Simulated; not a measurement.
**Al2O3: symmetry broken, then relaxed and further scans**

This session takes Al2O3 and sets out to break the symmetry and see whether a relaxation comes back and disturb the structure and relax it again.

Computed with an electronic-structure code (DFT LDA, scalar-relativistic, plane waves, PAW, unless a step's input says otherwise).

1 further run of the same task is left out (set aside as unsound or not needed).

### Step 1. The structure to begin with

Symmetry: R3m, No. 160, trigonal system. Conventional cell: a = 2.988 Å, b = 2.988 Å, c = 17.154 Å, α = 90.00°, β = 90.00°, γ = 120.00°. Around Al (site symmetry 3m) lie 6 O at 1.95 to 1.97 Å. Around Al (site symmetry 3m) lie 5 O at 1.73 to 1.94 Å. Around O (site symmetry 3m) lie 3 Al at 1.73 Å. O (site symmetry 3m) is surrounded by 4 Al at 1.91 to 1.97 Å. O (site symmetry 3m) has 4 Al at 1.94 to 1.95 Å as nearest neighbours.

Coordinates:

```cif
data_structure
_symmetry_space_group_name_H-M 'R3m:H'
_symmetry_Int_Tables_number 160
_cell_length_a 2.9882
_cell_length_b 2.9882
_cell_length_c 17.1539
_cell_angle_alpha 90.000
_cell_angle_beta 90.000
_cell_angle_gamma 120.000
_cell_volume 132.65
loop_
_atom_site_label
_atom_site_type_symbol
_atom_site_symmetry_multiplicity
_atom_site_Wyckoff_symbol
_atom_site_fract_x
_atom_site_fract_y
_atom_site_fract_z
_atom_site_occupancy
Al1 Al 3 a 0.00000 0.00000 0.19298 1
Al2 Al 3 a 0.66667 0.33333 0.02667 1
O1 O 3 a 0.00000 0.00000 0.02814 1
O2 O 3 a 0.33333 0.66667 0.24878 1
O3 O 3 a 0.66667 0.33333 0.13977 1
```

It goes back to an entry of the Materials Project, which need not be the stable form.

This cell was relaxed beforehand with the same method: volume 8.84 Å³/atom, gap on the mesh 4.36 eV.

### Step 2. The reference: the undisturbed cell on the scan's mesh

input.yaml

```yaml
crystal:
  lattice:
    - [1.4941055286, 0.8626222291, 5.7179742729]
    - [-1.4941055286, 0.8626222291, 5.7179742729]
    - [0.0, -1.7252444583, 5.7179742729]
  atoms:
    - { symbol: Al, position: [0.8070212899, 0.8070212899, 0.8070212899] }
    - { symbol: Al, position: [0.3066584394, 0.3066584394, 0.3066584394] }
    - { symbol: O, position: [0.97186158, 0.97186158, 0.97186158] }
    - { symbol: O, position: [0.4178912124, 0.4178912124, 0.4178912124] }
    - { symbol: O, position: [0.1935664583, 0.1935664583, 0.1935664583] }
basis:
  ecutwfc: 420
kpoints:
  mp_grid: { grid: [12, 12, 12] }
hamiltonian:
  xc: lda
scf:
  occupations: { method: gaussian, width: 0.05 }
output:
  forces: true
  stress: true
  eigenvalues: true
  write_density: true
  write_potential: true
  elf: true
  volumetric_format: npy
```

Launch:

```
$ dft run input.yaml --threads 1 --pin off --max-ram 2560MiB --backend cpu --events-out ev --progress --plain --runs-dir out
```

Output:

```text
Warning: RAYON_NUM_THREADS=1 ignored (pool sized by the plan → 1); use --threads N
basis.fft_grid_basis auto: the FFT boxes are laid along the combinations [[1, -1, 0], [0, 1, 0], [0, -1, 1]] of the cell's own vectors, 2.988, 5.973 and 2.988 Å long. The dense box has 20×40×20 points. Along the cell's own vectors, as sized, it would have 40×40×40, 4.00 times as many. Of the 6 symmetry operations that the crystal satisfies within crystal.symmetry.tolerance (time reversal apart; of a slab, those that keep its plane) the dense box along the cell's own vectors carries 6, and the one as laid loses 4 of those. basis.fft_grid_basis: typed keeps the cell's own vectors: state it where this run's energies or levels are differenced outside the engine with another run's, or held beside a run that keeps those vectors. Those combinations have planes normal to reciprocal vector 3, as the cell's own vectors have. Each planar average written beside output.write_density, output.write_potential has a row for each plane of the box: 20. The volumetric files lie along those combinations, not along the cell's own vectors: a cube or XSF file states them, and fields.json those of NumPy files.
Engine: dft, x86_64-unknown-linux-gnu
Pseudopotentials: kind: paw
Pseudopotential: Al, paw, valence charge 3, recommended cutoff 420 eV (normal), Al.paw
Pseudopotential: O, paw, valence charge 6, recommended cutoff 420 eV (normal), O.paw
Functional definition: SPW92
  exchange = slater_x
  correlation = pw_c
Crystal: 5 atoms, lattice volume = 44.218 Å³
Basis set: ecut = 420 eV, 817 PW (Γ), FFT grids on a1−a2, a2, −a2+a3
Bands: 17, of which v1, the nominal top of the filled ones, is band 12 counted from 1 (11 counted from 0)
Symmetry: 6 space group operations
Space group: R3m (ITA 160), of the structure as read, at distance tolerance 3.5e-5 Å
k-points: 189 of 1728 (time reversal used)
Non-local potential: Al, projectors of the file, l = 0: 2, l = 1: 2, l = 2: 1
Non-local potential: O, projectors of the file, l = 0: 2, l = 1: 2, l = 2: 1
PAW form: soft (Blöchl's): semilocal exchange-correlation on the pseudo side does not see the compensation charge
PAW frozen core: Al, regenerated for the run's functional, and the local potential with it (the file was generated under x = pbe(κ = 0.804, μ = 0.2195149727645171), c = pbe(β = 0.06672455060314922))
PAW frozen core: O, regenerated for the run's functional, and the local potential with it (the file was generated under x = pbe(κ = 0.804, μ = 0.2195149727645171), c = pbe(β = 0.06672455060314922))
PAW one-centre angular grid: Al, 110 points (default); XC on 64 Gauss nodes
PAW one-centre angular grid: O, 110 points (default); XC on 64 Gauss nodes
Initial density: superposition of atomic densities (neutral atoms: chi_scale 0, normalization atom), corrected by the library's trained network
Initial wavefunctions: pseudopotential atomic-orbital guess
Functional: x = slater, c = lda
SCF iter   1: F=—  HF=-2699.378397 eV  |F-HF|=—  |Δ(HF+E_count)|=         —  Δρ=1.53e-2  dr2=9.21e-2  ethr=1.77e-3  ⟨swp⟩=5.8  Hψ=18539  notcnv=0
preconditioner: auto → none  [insulator: Δε(μ)=4.202 eV  Ē_g=16.583 eV  σ=0.050 eV  W_gap=1.00  n_scr=10 (ndim 8)  ℏωp=27.4 eV  f_vac=0.000  D(μ)=0.00/eV (n_scr^D=0)  ε∞_Penn≈3.7]
SCF iter   2: F=—  HF=-2699.351230 eV  |F-HF|=—  |Δ(HF+E_count)|=   2.72e-2  Δρ=2.96e-3  dr2=2.69e-3  ethr=3.84e-4  ⟨swp⟩=2.9  Hψ=7228  notcnv=0  defer=186
SCF iter   3: F=—  HF=-2699.350323 eV  |F-HF|=—  |Δ(HF+E_count)|=   9.07e-4  Δρ=1.11e-3  dr2=2.72e-4  ethr=1.12e-5  ⟨swp⟩=2.0  Hψ=4734  notcnv=0  defer=189
SCF iter   4: F=—  HF=-2699.350217 eV  |F-HF|=—  |Δ(HF+E_count)|=   1.06e-4  Δρ=7.49e-5  dr2=2.50e-6  ethr=1.13e-6  ⟨swp⟩=2.0  Hψ=4739  notcnv=0  defer=189
SCF iter   5: F=—  HF=-2699.350216 eV  |F-HF|=—  |Δ(HF+E_count)|=   5.00e-7  Δρ=1.77e-5  dr2=6.11e-8  ethr=1.04e-8  ⟨swp⟩=2.0  Hψ=4652  notcnv=0  defer=189
SCF iter   6: F=-2699.350216 eV  HF=-2699.350216 eV  |F-HF|=4.94e-9  |Δ(HF+E_count)|=   8.63e-9  Δρ=5.39e-6  dr2=7.05e-9  ethr=2.54e-10  ⟨swp⟩=9.1  Hψ=23039  notcnv=0
SCF 1 converged in 6 iterations: F = -2699.350216 eV  dr2 = 7.05e-9
SCF converged after 6 iterations
Free energy (F): -2699.350216 eV
Harris-Foulkes:  -2699.350216 eV  (|F-HF|=4.94e-9)
Internal energy: -2699.350216 eV  (E = F + TS)
E sigma→0 (E₀):  -2699.350216 eV
Fermi energy:    9.920155 eV
--- Per-component energies (eV) ---
  E_band       = 16.919095
  E_kinetic    = 587.963306
  E_local      = -1025.222050  (includes V_loc(G=0)·N_el)
  E_nonlocal   = 170.112512
  E_hartree    = 375.324883
  E_xc         = -301.586024
  E_vxc        = -345.370724  (∫ρ·V_xc dr)
  E_paw        = -1330.526449  (= ΣΔE_a)
  E_vpaw       = -121.221158  (= ΣTr[D̂ρ^β])
  E_aug_tail   = 0.007788  (compensation charges beyond the density's cutoff)
  E_ewald      = -1175.826379
  E_core_change = 0.402198  (= ΣΔE_core)
  E_smearing   = -0.000000  (= −TS)
  E_closure    = 0.000000  (closes the sum)
  Σ components = -2699.350216   (vs F -2699.350216, Δ=0.00e0)
--- Forces (eV/Å), atoms counted from 1 ---
  atom   1  Al    -0.00000000     0.00000000    -0.00020736
  atom   2  Al     0.00000000    -0.00000000     0.00008144
  atom   3  O      0.00000000    -0.00000000     0.00016155
  atom   4  O     -0.00000000     0.00000000    -0.00019481
  atom   5  O      0.00000000    -0.00000000     0.00011343
  max |Σ_I F_I| component: 4.57e-5 eV/Å
--- Stress (GPa, compression-positive) ---
       -0.006039       0.000000       0.000000
        0.000000      -0.006039       0.000000
        0.000000       0.000000      -0.014039
  P = ⅓ Tr σ = -0.0087 GPa (-0.087 kbar)
--- Band table (eV; the first three rows and the last of 189) ---
  k-point 0: bands = ["-11.9848", "-10.1467", "-8.9876", "2.6053", "3.1871", "3.8053", "3.8053", "5.7335", "5.7335", "6.6650", "6.6650", "7.7412", "12.0991", "15.3537", "15.5638", "20.0877", "20.0877"]
  k-point 1: bands = ["-11.9079", "-10.1057", "-8.9546", "2.4090", "3.1295", "3.7588", "3.8093", "5.6113", "5.6445", "6.3811", "6.6727", "7.6396", "12.5007", "15.5832", "15.7348", "19.8235", "20.3054"]
  k-point 2: bands = ["-11.6870", "-9.9890", "-8.8708", "1.9369", "2.8905", "3.6368", "3.7710", "5.1899", "5.4264", "5.9808", "6.6734", "7.3820", "13.3768", "15.8699", "16.3471", "19.3011", "19.9241"]
  k-point 188: bands = ["-11.6853", "-10.8809", "-8.4685", "1.5059", "3.7879", "3.7879", "5.5350", "5.8140", "5.8140", "5.9428", "6.5987", "6.5987", "13.5218", "14.2717", "15.2897", "20.0144", "20.0144"]
```

It took 56 s on 1 thread of AMD EPYC (Zen 3), shared host; peak memory 0.43 GiB.

The maps below are laid out on this run's own conventional cell (a, b, c = 2.988, 2.988, 17.154 Å).

Density in a lattice plane of the grid's cell (edges 2.99 and 17.15 Å, at 0.000 of the third edge), which holds Al and O.

Values in e/Å³, 12 rows by 6 columns:
```
0.41 0.26 0.15 0.14 0.15 0.26
0.06 0.16 0.32 0.40 0.32 0.16
0.12 0.18 0.36 0.54 0.36 0.18
0.06 0.11 0.29 0.48 0.29 0.11
0.04 0.06 0.15 0.22 0.15 0.06
0.10 0.13 0.33 0.54 0.33 0.13
7.40 3.10 0.38 0.12 0.38 3.11
0.11 0.16 0.29 0.37 0.29 0.16
0.59 0.35 0.15 0.12 0.15 0.35
3.63 1.51 0.34 0.15 0.33 1.51
0.05 0.11 0.36 0.67 0.36 0.11
3.42 1.34 0.30 0.13 0.30 1.34
```
Columns run along the first of these edges and rows up along the second, over one cell in 6 and 12 even steps from the bottom left corner. Atoms in the plane (fractional): Al at (0.00, 0.81), Al at (1.00, 0.31), O at (1.00, 0.97), O at (1.00, 0.42), O at (1.00, 0.19).

ELF in the same plane.

Ten even steps from '0' (0.02) to '9' (0.83):
```
896069
101410
037873
001110
037773
000100
017971
002320
004640
005950
994049
795059
521312
008870
951115
396069
872127
006960
002620
995059
```
Columns run along the first of these edges and rows up along the second, over one cell in 6 and 20 even steps from the bottom left corner. Atoms in the plane (fractional): Al at (0.00, 0.81), Al at (1.00, 0.31), O at (1.00, 0.97), O at (1.00, 0.42), O at (1.00, 0.19).

Both are smooth fields of the valence electrons: close to the nuclei they are not physical.

Maxima of ELF outside the ion cores: 0.87 on the O–Al line, 0.7 Å from O; 0.87 in the shell around O, 0.6 Å from O.

Reference values: F = -2699.3502 eV; pressure -0.01 GPa; largest force 0.000 eV/Å; gap on the mesh 4.36 eV.

### Step 3. Breaking the symmetry

All atoms moved at random, sigma 0.15 Å a component. Displacements in the unstrained cell, with the mean shift removed:

```csv
atom,ux (Å),uy (Å),uz (Å)
Al1,0.012,-0.057,-0.080
Al2,-0.180,-0.024,-0.057
O3,0.090,0.049,0.086
O4,0.000,0.019,-0.010
O5,0.077,0.012,0.061
```

### Step 4. The disturbed cell, one point

input.yaml

```yaml
crystal:
  lattice:
    - [1.4941055286, 0.8626222291, 5.7179742729]
    - [-1.4941055286, 0.8626222291, 5.7179742729]
    - [0.0, -1.7252444583, 5.7179742729]
  atoms:
    - { symbol: Al, position: [0.795466281, 0.7872750636, 0.8243686514] }
    - { symbol: Al, position: [0.2386570098, 0.3589453541, 0.3124830652] }
    - { symbol: O, position: [1.0165872839, 0.956235802, 0.9578461483] }
    - { symbol: O, position: [0.4209538499, 0.4209175508, 0.4099739638] }
    - { symbol: O, position: [0.2253345554, 0.1736252096, 0.1923271513] }
basis:
  ecutwfc: 420
kpoints:
  mp_grid: { grid: [12, 12, 12] }
hamiltonian:
  xc: lda
scf:
  occupations: { method: gaussian, width: 0.05 }
output:
  forces: true
  stress: true
  eigenvalues: true
  write_density: true
  write_potential: true
  elf: true
  volumetric_format: npy
```

Launch:

```
$ dft run input.yaml --threads 1 --pin off --max-ram 2560MiB --backend cpu --events-out ev --progress --plain --runs-dir out
```

Output:

```text
Warning: RAYON_NUM_THREADS=1 ignored (pool sized by the plan → 1); use --threads N
basis.fft_grid_basis auto: the FFT boxes are laid along the combinations [[1, -1, 0], [0, 1, 0], [0, -1, 1]] of the cell's own vectors, 2.988, 5.973 and 2.988 Å long. The dense box has 20×40×20 points. Along the cell's own vectors, as sized, it would have 40×40×40, 4.00 times as many. basis.fft_grid_basis: typed keeps the cell's own vectors: state it where this run's energies or levels are differenced outside the engine with another run's, or held beside a run that keeps those vectors. Those combinations have planes normal to reciprocal vector 3, as the cell's own vectors have. Each planar average written beside output.write_density, output.write_potential has a row for each plane of the box: 20. The volumetric files lie along those combinations, not along the cell's own vectors: a cube or XSF file states them, and fields.json those of NumPy files.
Engine: dft, x86_64-unknown-linux-gnu
Pseudopotentials: kind: paw
Pseudopotential: Al, paw, valence charge 3, recommended cutoff 420 eV (normal), Al.paw
Pseudopotential: O, paw, valence charge 6, recommended cutoff 420 eV (normal), O.paw
Functional definition: SPW92
  exchange = slater_x
  correlation = pw_c
Crystal: 5 atoms, lattice volume = 44.218 Å³
Basis set: ecut = 420 eV, 817 PW (Γ), FFT grids on a1−a2, a2, −a2+a3
Bands: 17, of which v1, the nominal top of the filled ones, is band 12 counted from 1 (11 counted from 0)
Symmetry: 1 space group operations
Space group: P1 (ITA 1), of the structure as read, at distance tolerance 3.5e-5 Å
k-points: 868 of 1728 (time reversal used)
Non-local potential: Al, projectors of the file, l = 0: 2, l = 1: 2, l = 2: 1
Non-local potential: O, projectors of the file, l = 0: 2, l = 1: 2, l = 2: 1
PAW form: soft (Blöchl's): semilocal exchange-correlation on the pseudo side does not see the compensation charge
PAW frozen core: Al, regenerated for the run's functional, and the local potential with it (the file was generated under x = pbe(κ = 0.804, μ = 0.2195149727645171), c = pbe(β = 0.06672455060314922))
PAW frozen core: O, regenerated for the run's functional, and the local potential with it (the file was generated under x = pbe(κ = 0.804, μ = 0.2195149727645171), c = pbe(β = 0.06672455060314922))
PAW one-centre angular grid: Al, 110 points (default); XC on 64 Gauss nodes
PAW one-centre angular grid: O, 110 points (default); XC on 64 Gauss nodes
Initial density: superposition of atomic densities (neutral atoms: chi_scale 0, normalization atom), corrected by the library's trained network
Initial wavefunctions: pseudopotential atomic-orbital guess
Functional: x = slater, c = lda
SCF iter   1: F=—  HF=-2698.369230 eV  |F-HF|=—  |Δ(HF+E_count)|=         —  Δρ=1.54e-2  dr2=9.18e-2  ethr=1.77e-3  ⟨swp⟩=5.8  Hψ=85068  notcnv=0
preconditioner: auto → none  [insulator: Δε(μ)=4.090 eV  Ē_g=16.349 eV  σ=0.050 eV  W_gap=1.00  n_scr=10 (ndim 8)  ℏωp=27.4 eV  f_vac=0.000  D(μ)=0.00/eV (n_scr^D=0)  ε∞_Penn≈3.8]
SCF iter   2: F=—  HF=-2698.342402 eV  |F-HF|=—  |Δ(HF+E_count)|=   2.68e-2  Δρ=3.03e-3  dr2=2.83e-3  ethr=3.83e-4  ⟨swp⟩=3.0  Hψ=33718  notcnv=0  defer=868
SCF iter   3: F=—  HF=-2698.341451 eV  |F-HF|=—  |Δ(HF+E_count)|=   9.52e-4  Δρ=1.08e-3  dr2=2.52e-4  ethr=1.18e-5  ⟨swp⟩=2.0  Hψ=22132  notcnv=0  defer=868
SCF iter   4: F=—  HF=-2698.341353 eV  |F-HF|=—  |Δ(HF+E_count)|=   9.71e-5  Δρ=9.04e-5  dr2=3.51e-6  ethr=1.05e-6  ⟨swp⟩=2.0  Hψ=22320  notcnv=0  defer=868
SCF iter   5: F=—  HF=-2698.341352 eV  |F-HF|=—  |Δ(HF+E_count)|=   1.09e-6  Δρ=2.11e-5  dr2=9.29e-8  ethr=1.46e-8  ⟨swp⟩=2.0  Hψ=21680  notcnv=0  defer=868
SCF iter   6: F=-2698.341352 eV  HF=-2698.341352 eV  |F-HF|=3.88e-9  |Δ(HF+E_count)|=   1.36e-8  Δρ=5.41e-6  dr2=6.78e-9  ethr=3.87e-10  ⟨swp⟩=9.3  Hψ=106591  notcnv=0
SCF 1 converged in 6 iterations: F = -2698.341352 eV  dr2 = 6.78e-9
SCF converged after 6 iterations
Free energy (F): -2698.341352 eV
Harris-Foulkes:  -2698.341352 eV  (|F-HF|=3.88e-9)
Internal energy: -2698.341352 eV  (E = F + TS)
E sigma→0 (E₀):  -2698.341352 eV
Fermi energy:    9.799208 eV
--- Per-component energies (eV) ---
  E_band       = 16.960490
  E_kinetic    = 589.165640
  E_local      = -1029.657957  (includes V_loc(G=0)·N_el)
  E_nonlocal   = 171.124638
  E_hartree    = 376.765483
  E_xc         = -301.716573
  E_vxc        = -345.474533  (∫ρ·V_xc dr)
  E_paw        = -1331.051968  (= ΣΔE_a)
  E_vpaw       = -121.736044  (= ΣTr[D̂ρ^β])
  E_aug_tail   = 0.007803  (compensation charges beyond the density's cutoff)
  E_ewald      = -1173.380616
  E_core_change = 0.402198  (= ΣΔE_core)
  E_smearing   = -0.000000  (= −TS)
  E_closure    = 0.000000  (closes the sum)
  Σ components = -2698.341352   (vs F -2698.341352, Δ=0.00e0)
--- Forces (eV/Å), atoms counted from 1 ---
  atom   1  Al     0.08400477     0.57494309     1.07807408
  atom   2  Al     6.43536999    -1.52147828    -0.18136739
  atom   3  O     -6.11961342     1.51776846    -0.03527987
  atom   4  O      0.16615042    -0.46950860     0.47075439
  atom   5  O     -0.56592780    -0.10171034    -1.33216727
  max |Σ_I F_I| component: 1.60e-5 eV/Å
--- Stress (GPa, compression-positive) ---
        7.125828     -21.322769      -3.254230
      -21.322767      13.985072       1.110562
       -3.254230       1.110561       2.202136
  P = ⅓ Tr σ = 7.7710 GPa (77.710 kbar)
--- Band table (eV; the first three rows and the last of 868) ---
  k-point 0: bands = ["-11.9517", "-10.0576", "-9.1463", "2.4000", "3.2109", "3.4746", "4.6502", "5.5996", "5.7234", "6.5139", "6.8000", "7.6768", "11.9216", "15.2037", "15.3808", "20.1059", "20.4247"]
  k-point 1: bands = ["-11.8723", "-10.0216", "-9.1090", "2.2236", "3.1425", "3.5080", "4.5758", "5.4460", "5.6559", "6.3562", "6.6808", "7.5814", "12.3183", "15.4132", "15.5508", "19.4739", "20.3751"]
  k-point 2: bands = ["-11.6435", "-9.9200", "-9.0134", "1.7949", "2.8913", "3.5432", "4.3811", "5.0387", "5.4484", "5.9310", "6.6398", "7.3499", "13.1941", "15.6029", "16.1784", "18.8707", "19.4653"]
  k-point 867: bands = ["-11.6322", "-10.8766", "-8.5647", "1.4379", "3.4356", "4.5917", "5.2834", "5.6847", "5.8637", "5.9652", "6.4870", "6.7369", "13.4204", "13.9768", "15.1743", "20.0837", "20.2083"]
```

Run time: 4.2 min. Hardware: 1 thread of AMD EPYC (Zen 3), shared host; peak memory 0.87 GiB.

Density in a lattice plane of the grid's cell (edges 2.99 and 2.99 Å, at 0.910 of the third edge), which holds Al and O.

Ten even steps from '0' (0.06 e/Å³) to '9' (7.25 e/Å³):
```
998642110000000000113578
998753210000000000012357
777653210000000000001245
455543210000000000000123
233332110000000000000011
112221110000000000000001
011111100000000000000000
000000000000000000000000
000000000000000000000000
000000000000000000000000
000000000000000000000000
000000000000000000000000
000000000000000000000000
000000000000000000000000
000000000000000000011111
110000000000000000111221
321100000000000001122333
543210000000000001123455
765321000000000001124577
987532100000000000124689
```
Columns run along the first of these edges and rows up along the second, over one cell in 24 and 20 even steps from the bottom left corner. Atoms in the plane (fractional): Al at (0.24, 0.31), O at (0.02, 0.96).

ELF in the same plane.

Values, 12 rows by 12 columns:
```
0.39 0.49 0.74 0.81 0.71 0.35 0.13 0.21 0.53 0.75 0.79 0.65
0.70 0.65 0.74 0.80 0.73 0.48 0.18 0.12 0.29 0.61 0.78 0.80
0.84 0.82 0.82 0.80 0.72 0.51 0.22 0.09 0.12 0.38 0.66 0.80
0.81 0.84 0.84 0.79 0.69 0.47 0.21 0.08 0.06 0.15 0.41 0.68
0.49 0.57 0.62 0.64 0.56 0.34 0.15 0.07 0.06 0.08 0.14 0.30
0.09 0.11 0.13 0.18 0.22 0.17 0.11 0.09 0.11 0.13 0.11 0.07
0.03 0.01 0.02 0.02 0.02 0.05 0.10 0.16 0.25 0.35 0.35 0.20
0.29 0.02 0.01 0.02 0.02 0.02 0.14 0.32 0.48 0.60 0.66 0.62
0.75 0.34 0.06 0.02 0.01 0.02 0.20 0.52 0.66 0.74 0.78 0.80
0.84 0.73 0.38 0.08 0.00 0.02 0.23 0.60 0.75 0.80 0.80 0.81
0.72 0.82 0.76 0.46 0.09 0.03 0.18 0.56 0.76 0.82 0.77 0.69
0.39 0.66 0.82 0.80 0.50 0.13 0.12 0.40 0.71 0.81 0.76 0.52
```
Columns run along the first of these edges and rows up along the second, over one cell in 12 and 12 even steps from the bottom left corner. Atoms in the plane (fractional): Al at (0.24, 0.31), O at (0.02, 0.96).

Both are smooth fields of the valence electrons: close to the nuclei they are not physical.

Maxima of ELF outside the ion cores: 0.87 on the O–Al line, 0.7 Å from O; 0.85 in the shell around O, 0.7 Å from O.

### Step 5. The disturbance

All atoms moved at random, sigma 0.1 Å a component, cell strained at random, sigma 0.03. Displacements in the unstrained cell, with the mean shift removed:

```csv
atom,ux (Å),uy (Å),uz (Å)
Al1,0.212,0.178,0.066
Al2,-0.114,0.022,-0.140
O3,-0.036,-0.107,-0.114
O4,-0.026,-0.048,0.114
O5,-0.035,-0.044,0.073
```

Strain (xx, yy, zz, yz, xz, xy; engineering shear): (-0.0397, 0.0182, 0.0076, -0.0427, 0.0489, 0.0051).

(Continued in part 2 of 2.)
